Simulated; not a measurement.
# Si: one atom moved over a plane, part 2 of 2

This session takes Si and sets out to map the energy of atom 1 (Si) over a plane.

DFT LDA, scalar-relativistic, plane waves, PAW.

## 13. Point p = 0.100, q = -0.200

input.yaml

```yaml
crystal:
  lattice:
    - [-3.3012718576, 3.3012718576, 1.9083649472]
    - [3.3012718576, -3.3012718576, 1.9083649472]
    - [3.3012718576, 3.3012718576, -1.9083649472]
  atoms:
    - { symbol: Si, position: [0.1264424513, 0.1415881291, 0.3728323377] }
    - { symbol: Si, position: [0.8211566701, 0.8211566701, 0.6423133402] }
    - { symbol: Si, position: [0.1788433299, 0.8211566701, 0.0] }
    - { symbol: Si, position: [0.8211566701, 0.1788433299, 0.0] }
basis:
  ecutwfc: 420
kpoints:
  mp_grid: { grid: [10, 10, 10] }
hamiltonian:
  xc: lda
scf:
  occupations: { method: gaussian, width: 0.03 }
output:
  forces: true
  stress: true
  eigenvalues: true
```

Started as:

```bash
dft run input.yaml --threads 2 --pin off --max-ram 5120MiB --backend cpu --events-out ev --progress --plain --runs-dir out
```

The log of the run (excerpt; [...] marks lines left out):

```text
[...]
SCF converged after 6 iterations
Free energy (F): -2433.763046 eV
[...]
E sigma→0 (E₀):  -2433.763046 eV
Entropy (-TS):   -0.000001 eV (-0.000 meV/atom)
Fermi energy:    6.076505 eV
[...]
--- Forces (eV/Å), atoms counted from 1 ---
  atom   1  Si    -1.60524208    -0.94432712     3.19100220
  atom   2  Si     0.91667548     0.89050828    -2.95672110
  atom   3  Si     0.62282023    -0.00338980    -0.11943350
  atom   4  Si     0.06575036     0.05720438    -0.11484760
[...]
--- Stress (GPa, compression-positive) ---
       -1.552885       1.210879      -3.158705
        1.210879       1.123156      -3.810114
       -3.158705      -3.810114       3.466408
  P = ⅓ Tr σ = 1.0122 GPa (10.122 kbar)
--- Band table (eV; the first three rows and the last of 504) ---
  k-point 0: bands = ["-6.3426", "-2.2067", "0.1664", "0.4396", "2.1003", "4.2643", "4.3619", "5.4520", "7.0787", "7.1869", "7.3904", "8.0999"]
[...]
```

Wall time 23 s (2 threads of Intel Xeon Platinum 8375C at 2.90GHz (Ice Lake), shared host); peak memory 0.88 GiB.

## 14. At p = 0.100, q = 0.000

input.yaml: that of step 13 with these lines changed.

```diff
@@ -6,3 +6,3 @@
   atoms:
-    - { symbol: Si, position: [0.1264424513, 0.1415881291, 0.3728323377] }
+    - { symbol: Si, position: [0.1788433299, 0.1939890078, 0.3728323377] }
     - { symbol: Si, position: [0.8211566701, 0.8211566701, 0.6423133402] }
```

Started as:

```bash
dft run input.yaml --threads 2 --pin off --max-ram 5120MiB --backend cpu --events-out ev --progress --plain --runs-dir out
```

The log of the run (excerpt; [...] marks lines left out):

```text
[...]
SCF converged after 6 iterations
Free energy (F): -2434.079272 eV
[...]
E sigma→0 (E₀):  -2434.079271 eV
Entropy (-TS):   -0.000002 eV (-0.001 meV/atom)
Fermi energy:    6.083839 eV
[...]
--- Forces (eV/Å), atoms counted from 1 ---
  atom   1  Si    -1.10033079    -0.35249173     0.00000000
  atom   2  Si     0.42619796     0.33430563     0.00000000
  atom   3  Si     0.60239535     0.00783879     0.00000000
  atom   4  Si     0.07173897     0.01034442     0.00000000
[...]
--- Stress (GPa, compression-positive) ---
       -2.061328       0.499836       0.000000
        0.499836       0.531065       0.000000
        0.000000       0.000000       1.484887
  P = ⅓ Tr σ = -0.0151 GPa (-0.151 kbar)
--- Band table (eV; the first three rows and the last of 282) ---
  k-point 0: bands = ["-6.3149", "-2.1236", "0.1710", "0.4484", "2.1680", "4.0941", "4.3882", "5.4221", "7.2787", "7.3951", "7.4098", "7.9268"]
[...]
```

Run time: 13 s. Hardware: 2 threads of Intel Xeon Platinum 8375C at 2.90GHz (Ice Lake), shared host; peak memory 0.65 GiB.

## 15. At p = 0.200, q = -0.100

input.yaml: that of step 14 with these lines changed.

```diff
@@ -6,3 +6,3 @@
   atoms:
-    - { symbol: Si, position: [0.1788433299, 0.1939890078, 0.3728323377] }
+    - { symbol: Si, position: [0.1526428906, 0.1829342463, 0.3879780155] }
     - { symbol: Si, position: [0.8211566701, 0.8211566701, 0.6423133402] }
```

Started as:

```bash
dft run input.yaml --threads 2 --pin off --max-ram 5120MiB --backend cpu --events-out ev --progress --plain --runs-dir out
```

The log of the run (excerpt; [...] marks lines left out):

```text
Warning: RAYON_NUM_THREADS=2 ignored (pool sized by the plan → 2); use --threads N
[...]
Pseudopotentials: kind: paw
Pseudopotential: Si, paw, valence charge 4, recommended cutoff 420 eV (normal), Si.paw
Functional definition: SPW92
[...]
Crystal: 4 atoms, lattice volume = 83.192 Å³
Basis set: ecut = 420 eV, 1631 PW (Γ)
Bands: 12, of which v1, the nominal top of the filled ones, is band 8 counted from 1 (7 counted from 0)
Symmetry: 1 space group operations
Space group: P1 (ITA 1), of the structure as read, at distance tolerance 4.4e-5 Å
k-points: 504 of 1000 (time reversal used)
[...]
SCF iter   1: F=—  HF=-2433.838836 eV  |F-HF|=—  |Δ(HF+E_count)|=         —  Δρ=3.59e-3  dr2=8.67e-3  ethr=1.77e-3  ⟨swp⟩=6.3  Hψ=45514  notcnv=0
[...]
SCF iter   6: F=-2433.836398 eV  HF=-2433.836398 eV  |F-HF|=8.74e-9  |Δ(HF+E_count)|=   2.49e-8  Δρ=3.35e-6  dr2=2.53e-8  ethr=6.25e-10  ⟨swp⟩=5.3  Hψ=30145  notcnv=0
[...]
SCF converged after 6 iterations
Free energy (F): -2433.836398 eV
[...]
E sigma→0 (E₀):  -2433.836362 eV
Entropy (-TS):   -0.000073 eV (-0.018 meV/atom)
Fermi energy:    6.116035 eV
[...]
--- Forces (eV/Å), atoms counted from 1 ---
  atom   1  Si    -2.01302623    -0.93037515     1.82179210
  atom   2  Si     0.88750138     0.85338434    -1.69465291
  atom   3  Si     0.96531903     0.01499620    -0.05982939
  atom   4  Si     0.16020302     0.06199433    -0.06730897
[...]
--- Stress (GPa, compression-positive) ---
       -3.380716       1.099040      -1.546014
        1.099040       1.026083      -2.231340
       -1.546014      -2.231341       3.894060
  P = ⅓ Tr σ = 0.5131 GPa (5.131 kbar)
--- Band table (eV; the first three rows and the last of 504) ---
  k-point 0: bands = ["-6.3263", "-2.2454", "0.1154", "0.6242", "2.2888", "3.8920", "4.3989", "5.5436", "7.0829", "7.3113", "7.4401", "7.8993"]
[...]
```

Wall time 22 s (2 threads of Intel Xeon Platinum 8375C at 2.90GHz (Ice Lake), shared host); peak memory 0.88 GiB.

## 16. Point p = -0.100, q = -0.100

input.yaml: that of step 15 with these lines changed.

```diff
@@ -6,3 +6,3 @@
   atoms:
-    - { symbol: Si, position: [0.1526428906, 0.1829342463, 0.3879780155] }
+    - { symbol: Si, position: [0.1526428906, 0.1374972128, 0.342540982] }
     - { symbol: Si, position: [0.8211566701, 0.8211566701, 0.6423133402] }
```

Started as:

```bash
dft run input.yaml --threads 2 --pin off --max-ram 5120MiB --backend cpu --events-out ev --progress --plain --runs-dir out
```

The log of the run (excerpt; [...] marks lines left out):

```text
[...]
SCF converged after 6 iterations
Free energy (F): -2434.015279 eV
[...]
E sigma→0 (E₀):  -2434.015238 eV
Entropy (-TS):   -0.000081 eV (-0.020 meV/atom)
Fermi energy:    5.918557 eV
[...]
--- Forces (eV/Å), atoms counted from 1 ---
  atom   1  Si     1.30851254     0.15101930     1.06189892
  atom   2  Si    -0.33867563    -0.18167673    -1.00341751
  atom   3  Si    -0.87787413    -0.02217523    -0.01844046
  atom   4  Si    -0.09195959     0.05282764    -0.04004248
[...]
--- Stress (GPa, compression-positive) ---
        3.128368      -0.420239      -1.444920
       -0.420239      -0.527784      -1.137871
       -1.444920      -1.137871      -0.967567
  P = ⅓ Tr σ = 0.5443 GPa (5.443 kbar)
--- Band table (eV; the first three rows and the last of 504) ---
  k-point 0: bands = ["-6.3702", "-1.9175", "-0.0096", "0.3032", "1.8554", "4.3057", "4.6575", "5.1908", "7.0446", "7.4157", "7.5215", "8.0977"]
[...]
```

Run time: 24 s. Hardware: 2 threads of Intel Xeon Platinum 8375C at 2.90GHz (Ice Lake), shared host; peak memory 0.88 GiB.

## 17. At p = 0.100, q = -0.100

input.yaml: that of step 16 with these lines changed.

```diff
@@ -6,3 +6,3 @@
   atoms:
-    - { symbol: Si, position: [0.1526428906, 0.1374972128, 0.342540982] }
+    - { symbol: Si, position: [0.1526428906, 0.1677885684, 0.3728323377] }
     - { symbol: Si, position: [0.8211566701, 0.8211566701, 0.6423133402] }
@@ -22 +22,5 @@
   eigenvalues: true
+  write_density: true
+  write_potential: true
+  elf: true
+  volumetric_format: npy
```

Started as:

```bash
dft run input.yaml --threads 2 --pin off --max-ram 5120MiB --backend cpu --events-out ev --progress --plain --runs-dir out
```

The log of the run (excerpt; [...] marks lines left out):

```text
Warning: RAYON_NUM_THREADS=2 ignored (pool sized by the plan → 2); use --threads N
[...]
Pseudopotentials: kind: paw
Pseudopotential: Si, paw, valence charge 4, recommended cutoff 420 eV (normal), Si.paw
Functional definition: SPW92
[...]
Crystal: 4 atoms, lattice volume = 83.192 Å³
Basis set: ecut = 420 eV, 1631 PW (Γ)
Bands: 12, of which v1, the nominal top of the filled ones, is band 8 counted from 1 (7 counted from 0)
Symmetry: 1 space group operations
Space group: P1 (ITA 1), of the structure as read, at distance tolerance 4.4e-5 Å
k-points: 504 of 1000 (time reversal used)
[...]
SCF iter   1: F=—  HF=-2434.003084 eV  |F-HF|=—  |Δ(HF+E_count)|=         —  Δρ=3.52e-3  dr2=8.55e-3  ethr=1.77e-3  ⟨swp⟩=6.3  Hψ=45304  notcnv=0
[...]
SCF iter   6: F=-2434.000735 eV  HF=-2434.000735 eV  |F-HF|=1.36e-9  |Δ(HF+E_count)|=   8.17e-7  Δρ=6.79e-6  dr2=2.45e-8  ethr=6.25e-10  ⟨swp⟩=8.2  Hψ=48308  notcnv=0
[...]
SCF converged after 6 iterations
Free energy (F): -2434.000735 eV
[...]
E sigma→0 (E₀):  -2434.000735 eV
Entropy (-TS):   -0.000001 eV (-0.000 meV/atom)
Fermi energy:    6.081514 eV
[...]
--- Forces (eV/Å), atoms counted from 1 ---
  atom   1  Si    -1.22421878    -0.49840296     1.57412681
  atom   2  Si     0.54705898     0.47159471    -1.45963705
  atom   3  Si     0.60729370     0.00436150    -0.05870275
  atom   4  Si     0.06986797     0.02244320    -0.05578655
[...]
--- Stress (GPa, compression-positive) ---
       -1.933076       0.673480      -1.511477
        0.673480       0.678136      -1.834910
       -1.511477      -1.834910       1.975897
  P = ⅓ Tr σ = 0.2403 GPa (2.403 kbar)
--- Band table (eV; the first three rows and the last of 504) ---
  k-point 0: bands = ["-6.3219", "-2.1449", "0.1699", "0.4463", "2.1493", "4.1394", "4.3810", "5.4299", "7.2463", "7.2996", "7.4112", "7.9988"]
[...]
```

Run time: 41 s. Hardware: 2 threads of Intel Xeon Platinum 8375C at 2.90GHz (Ice Lake), shared host; peak memory 0.85 GiB.

Density in a lattice plane of the grid's cell (edges 5.04 and 5.04 Å, at 0.168 of the third edge), which holds Si.

Ten even steps from ' ' (0.02 e/Å³) to '@' (0.54 e/Å³):
```
**==--::..........::::::--==++****++--::::==**##
++==--::::............::::--==++++++====++##%%##
++==--::::................::::--==++++**######**
====----::::......      ......::----==++++****++
====------::::....            ....::::----======
--======----::....                ......::::----
--==++++====--::....                  ......::--
==++******++==--::..                      ..::--
==**##%%%%##++==--::..                    ..::--
++##%%%%##****++--::..                    ..::--
++****==--==++++==--::..                  ..::==
**++--....::==++++==::..                ..::--==
##++--....::++****==--::..            ....::==**
%%##++----++**##**==--::......    ......::--++##
@@@@%%******##**++==--::::........::::--==++##%%
@@@@%%##****++++====----::::::::----==++**##%%@@
@@##**++==========----------======++****##%%@@@@
%%**==------------------====++****##**++++##%%@@
**++--::::::::::::::----==++**##%%**==::::==**##
**==--::......::::::::--==++**####++--....::++**
```
Columns run along the first of these edges and rows up along the second, over one cell in 24 and 20 even steps from the bottom left corner. Atoms in the plane (fractional): Si at (0.15, 0.37), Si at (0.82, 0.00).

ELF in the same plane.

Values, 12 rows by 12 columns:
```
0.74 0.46 0.24 0.26 0.30 0.35 0.53 0.68 0.57 0.27 0.37 0.69
0.79 0.53 0.34 0.29 0.21 0.17 0.24 0.41 0.49 0.52 0.73 0.85
0.65 0.51 0.43 0.32 0.16 0.07 0.07 0.17 0.33 0.51 0.68 0.74
0.56 0.67 0.68 0.51 0.23 0.07 0.03 0.05 0.13 0.26 0.39 0.47
0.69 0.84 0.82 0.66 0.39 0.16 0.05 0.02 0.03 0.07 0.17 0.39
0.73 0.78 0.61 0.49 0.48 0.33 0.12 0.03 0.02 0.03 0.14 0.45
0.59 0.32 0.31 0.29 0.57 0.51 0.25 0.07 0.03 0.06 0.24 0.53
0.74 0.38 0.33 0.47 0.76 0.67 0.38 0.16 0.11 0.19 0.49 0.76
0.93 0.70 0.46 0.73 0.82 0.72 0.49 0.37 0.37 0.46 0.73 0.91
0.92 0.77 0.59 0.66 0.73 0.65 0.58 0.66 0.69 0.62 0.75 0.92
0.78 0.52 0.29 0.37 0.49 0.53 0.68 0.83 0.81 0.43 0.36 0.68
0.59 0.34 0.16 0.22 0.34 0.46 0.70 0.83 0.73 0.33 0.40 0.35
```
Columns run along the first of these edges and rows up along the second, over one cell in 12 and 12 even steps from the bottom left corner. Atoms in the plane (fractional): Si at (0.15, 0.37), Si at (0.82, 0.00).

Both are smooth fields of the valence electrons: close to the nuclei they are not physical.

The highest ELF values outside the cores: 0.96 on the Si–Si line, 1.0 Å from Si.

## 18. Results of the scan

Energy above the undisturbed cell in eV/cell; points alike by symmetry are filled in, and a dash was not computed:

```
 p \ q  -0.200  -0.100  0.000  0.100  0.200
-0.200   0.461   0.341  0.302  0.341  0.461
-0.100   0.282   0.122  0.069  0.122  0.282
 0.000   0.266   0.066  0.000  0.066  0.266
 0.100   0.374   0.137  0.058  0.137  0.374
 0.200   0.577   0.301  0.210  0.301  0.577
```

Pressure in GPa:

```
 p \ q  -0.200  -0.100  0.000  0.100  0.200
-0.200     1.7     1.4    1.3    1.4    1.7
-0.100     1.0     0.5    0.4    0.5    1.0
 0.000     0.8     0.2    0.0    0.2    0.8
 0.100     1.0     0.2    0.0    0.2    1.0
 0.200     1.4     0.5    0.2    0.5    1.4
```

Gap on the mesh in eV:

| p \ q | -0.200 | -0.100 | 0.000 | 0.100 | 0.200 |
| --- | --- | --- | --- | --- | --- |
| -0.200 | 0.00 | 0.00 | 0.00 | 0.00 | 0.00 |
| -0.100 | 0.00 | 0.00 | 0.00 | 0.00 | 0.00 |
| 0.000 | 0.00 | 0.05 | 0.20 | 0.05 | 0.00 |
| 0.100 | 0.13 | 0.12 | 0.11 | 0.12 | 0.13 |
| 0.200 | 0.01 | 0.02 | 0.04 | 0.02 | 0.01 |

## 19. Results

What follows sums up all 2 parts.

```
                         quantity                                      value
                    highest point  0.577 eV/cell at (p, q) = (0.200, -0.200)
lowest point away from the origin            0.058 eV/cell at (0.100, 0.000)
```

What this shows: No computed point lies below the origin. Read as harmonic, the points at ±0.100 Å give force constants of 12.69 eV/Å² along p and 13.23 eV/Å² along q, so the site is nearly isotropic in this plane. The gap on the mesh runs from 0.00 to 0.20 eV over the map.
